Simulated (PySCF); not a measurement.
# Solver options tried on BTe⁻

Do solver options change the result for BTe⁻, or only the number of cycles?

Computed with PySCF 2.14.0. Level: each script names its method and basis.

4 further runs of the same task are left out: 1 for a known fault of the program, 3 that didn't finish.

## Step 1: Where the work starts

BTe⁻: 2 atoms, charge -1, spin multiplicity 1.

Bond lengths: B1–Te2 2.235 Å.

## Step 2: The base run

Input file input.py:

```python
from pyscf import gto, dft

mol = gto.M(
    atom='B 0 0 0; Te 0 0 2.235',
    basis='sto-3g',
    charge=-1,
    spin=0,
    verbose=4,
)
mf = dft.RKS(mol, xc='revpbe')
mf.kernel()
mf.dip_moment()
print('orbital energies (hartree):', mf.mo_energy[..., max(0, mol.nelec[1]-3):mol.nelec[0]+3].round(4))
```

On the command line:

```console
> OMP_NUM_THREADS=1 python input.py
```

Its log is not repeated here.

In short: E(SCF) = -6573.225868 Eh, 9 cycles.

No relativity is included for the heavy element. The bond length is a typed value, not an optimised one. The dipole of an ion depends on the origin.

## Step 3: Second-order solver on

Run 1 changes second-order solver: off → on.

input.py, as its differences from that of step 2:

```diff
@@ -10,2 +10,3 @@
 mf = dft.RKS(mol, xc='revpbe')
+mf = mf.newton()
 mf.kernel()
```

On the command line:

```console
> OMP_NUM_THREADS=1 python input.py
```

What it wrote:

```text
PySCF version 2.14.0

[INPUT] verbose = 4
[INPUT] num. atoms = 2
[INPUT] num. electrons = 58
[INPUT] charge = -1
[INPUT] spin (= nelec alpha-beta = 2S) = 0
[INPUT] symmetry False subgroup None
[INPUT] Mole.unit = angstrom
[INPUT] Symbol           X                Y                Z      unit          X                Y                Z       unit  Magmom
[INPUT]  1 B      0.000000000000   0.000000000000   0.000000000000 AA    0.000000000000   0.000000000000   0.000000000000 Bohr   0.0
[INPUT]  2 Te     0.000000000000   0.000000000000   2.235000000000 AA    0.000000000000   0.000000000000   4.223537888403 Bohr   0.0

nuclear repulsion = 61.5597650287248
number of shells = 14
number of NR pGTOs = 96
number of NR cGTOs = 32
basis = sto-3g
ecp = {}

******** <class 'pyscf.soscf.newton_ah.SecondOrderRKS'> ********
method = SecondOrderRKS
initial guess = minao
damping factor = 0
level_shift factor = 0
DIIS = <class 'pyscf.scf.diis.CDIIS'>
diis_start_cycle = 1
diis_space = 8
diis_damp = 0
SCF conv_tol = 1e-09
SCF conv_tol_grad = None
SCF max_cycles = 50
direct_scf = True
direct_scf_tol = 1e-13
XC library pyscf.dft.libxc version 7.0.0
    S. Lehtola, C. Steigemann, M. J.T. Oliveira, and M. A.L. Marques.,  SoftwareX 7, 1–5 (2018)
XC functionals = revpbe
    Y. Zhang and W. Yang.,  Phys. Rev. Lett. 80, 890 (1998)
    J. P. Perdew, K. Burke, and M. Ernzerhof.,  Phys. Rev. Lett. 77, 3865 (1996)
    J. P. Perdew, K. Burke, and M. Ernzerhof.,  Phys. Rev. Lett. 78, 1396 (1997)
radial grids:
    Treutler-Ahlrichs [JCP 102, 346 (1995); DOI:10.1063/1.469408] (M4) radial grids

becke partition: Becke, JCP 88, 2547 (1988); DOI:10.1063/1.454033
pruning grids: <function nwchem_prune>
grids dens level: 3
symmetrized grids: False
atomic radii adjust function: <function treutler_atomic_radii_adjust>
small_rho_cutoff = 0
******** <class 'pyscf.dft.rks.RKS'> Newton solver flags ********
SCF tol = 1e-09
conv_tol_grad = None
max. SCF cycles = 50
direct_scf = True
direct_scf_tol = 1e-13
max_cycle_inner = 12
max_stepsize = 0.05
ah_start_tol = 1e+09
ah_level_shift = 0
ah_conv_tol = 1e-12
ah_lindep = 1e-14
ah_start_cycle = 1
ah_max_cycle = 40
ah_grad_trust_region = 2.5
kf_interval = 4
kf_trust_region = 5
canonicalization = True
Set conv_tol_grad to 3.16228e-05
Initial guess from minao.
tot grids = 36008
Initial guess E= -6573.03337615302  |g|= 0.455217
macro= 0  E= -6573.19855513801  delta_E= -0.165179  |g|= 0.238895  3 KF 14 JK
macro= 1  E= -6573.21810694291  delta_E= -0.0195518  |g|= 0.184492  2 KF 5 JK
macro= 2  E= -6573.22580022548  delta_E= -0.00769328  |g|= 0.0795702  2 KF 5 JK
macro= 3  E= -6573.22586809287  delta_E= -6.78674e-05  |g|= 0.000558528  2 KF 7 JK
macro= 4  E= -6573.22586809287  delta_E= 5.45697e-12  |g|= 1.03591e-05  1 KF 2 JK
Canonicalize SCF orbitals
macro X = 5  E=-6573.22586809287  |g|= 1.03591e-05  total 11 KF 39 JK
converged SCF energy = -6573.22586809287

WARN: System has nonzero charge -1; the dipole moment is origin-dependent.
Location of origin: [0. 0. 0.]

Dipole moment(X, Y, Z, Debye): -0.00001, -0.00003, -7.63961
orbital energies (hartree): [0.1628 0.1628 0.1997 0.3152 0.3152 0.5034]
```

Wall time 2.8 s (1 thread of Arm Neoverse V1, shared host).

This run: E(SCF) = -6573.225868 Eh (no change), 5 macro-iterations.

## Step 4: Point-group symmetry on

Run 2 changes point-group symmetry: off → on.

input.py, as its differences from that of step 2:

```diff
@@ -7,2 +7,3 @@
     spin=0,
+    symmetry=True,
     verbose=4,
```

On the command line:

```console
> OMP_NUM_THREADS=1 python input.py
```

What it wrote (excerpt; [...] marks lines left out):

```text
[lines on the frontier levels of each cycle are left out]
[... 7 set-up lines left out, the same as in an earlier log ...]
[INPUT] symmetry True subgroup None
[... 6 set-up lines left out, the same as in an earlier log ...]
point group symmetry = Coov
symmetry origin: [0.         0.         3.85305211]
symmetry axis x: [1. 0. 0.]
symmetry axis y: [0. 1. 0.]
symmetry axis z: [0. 0. 1.]
num. orbitals of irrep A1 = 14
num. orbitals of irrep E1x = 7
num. orbitals of irrep E1y = 7
num. orbitals of irrep E2x = 2
num. orbitals of irrep E2y = 2
[... 6 set-up lines left out, the same as in an earlier log ...]
******** <class 'pyscf.dft.rks_symm.SymAdaptedRKS'> ********
method = SymAdaptedRKS
[... 24 set-up lines left out, the same as in an earlier log ...]
symmetrized grids: True
[... 2 set-up lines left out, the same as in an earlier log ...]
Freeze 0 electrons in irreps []
    58 free electrons in irreps A1 E1x E1y E2x E2y
Set gradient conv threshold to 3.16228e-05
[... 2 set-up lines left out, the same as in an earlier log ...]
init E= -6553.67267214288
cycle= 1 E= -6573.03337615302  delta_E= -19.4  |g|= 0.455  |ddm|= 2.06
cycle= 2 E= -6569.24601132273  delta_E= 3.79  |g|= 2.09  |ddm|= 4.85
cycle= 3 E= -6573.2221885641  delta_E= -3.98  |g|= 0.0774  |ddm|= 4.14
cycle= 4 E= -6573.22265293479  delta_E= -0.000464  |g|= 0.0741  |ddm|= 0.169
cycle= 5 E= -6573.22335025372  delta_E= -0.000697  |g|= 0.066  |ddm|= 0.0339
cycle= 6 E= -6573.22544767292  delta_E= -0.0021  |g|= 0.0274  |ddm|= 0.0826
cycle= 7 E= -6573.2258614042  delta_E= -0.000414  |g|= 0.00349  |ddm|= 0.0627
cycle= 8 E= -6573.22586809205  delta_E= -6.69e-06  |g|= 3.92e-05  |ddm|= 0.00699
cycle= 9 E= -6573.22586809289  delta_E= -8.44e-10  |g|= 9.3e-07  |ddm|= 7.99e-05
Extra cycle  E= -6573.22586809288  delta_E= 1e-11  |g|= 3.27e-06  |ddm|= 8.32e-06
converged SCF energy = -6573.22586809288

WARN: System has nonzero charge -1; the dipole moment is origin-dependent.
Location of origin: [0. 0. 0.]

Dipole moment(X, Y, Z, Debye):  0.00000,  0.00000, -7.63961
orbital energies (hartree): [0.1628 0.1628 0.1997 0.3152 0.3152 0.5034]
```

It took 1.5 s on 1 thread of Arm Neoverse V1, shared host.

Result: E(SCF) = -6573.225868 Eh (no change), 9 cycles.

## Step 5: All runs together

```tsv
run	E(SCF) (hartree)	from base (eV)	cycles	gap (eV)
base	-6573.225868	0	9	3.14
second-order solver on	-6573.225868	0.0000	5 macro	3.14
point-group symmetry on	-6573.225868	0.0000	9	3.14
```

Wall time on 1 thread of Arm Neoverse V1, shared host, start-up included: base 1.6 s; second-order solver on 2.8 s; point-group symmetry on 1.5 s.

Distance from each run's final energy (log10 hartree) by cycle:

```tsv
run	cycle 1	cycle 2	cycle 3	cycle 5	cycle 8	cycle 12
base	-0.7	0.6	-2.4	-2.6	-9.1	done
second-order solver on	-1.6	-2.1	-4.2	< -11	done	done
point-group symmetry on	-0.7	0.6	-2.4	-2.6	-9.1	done
```

What this shows: The highest filled level of this anion is positive: the basis lacks diffuse functions or the electron is not bound, so these numbers hang on the basis. No change of the SCF energy comes from second-order solver on or point-group symmetry on.
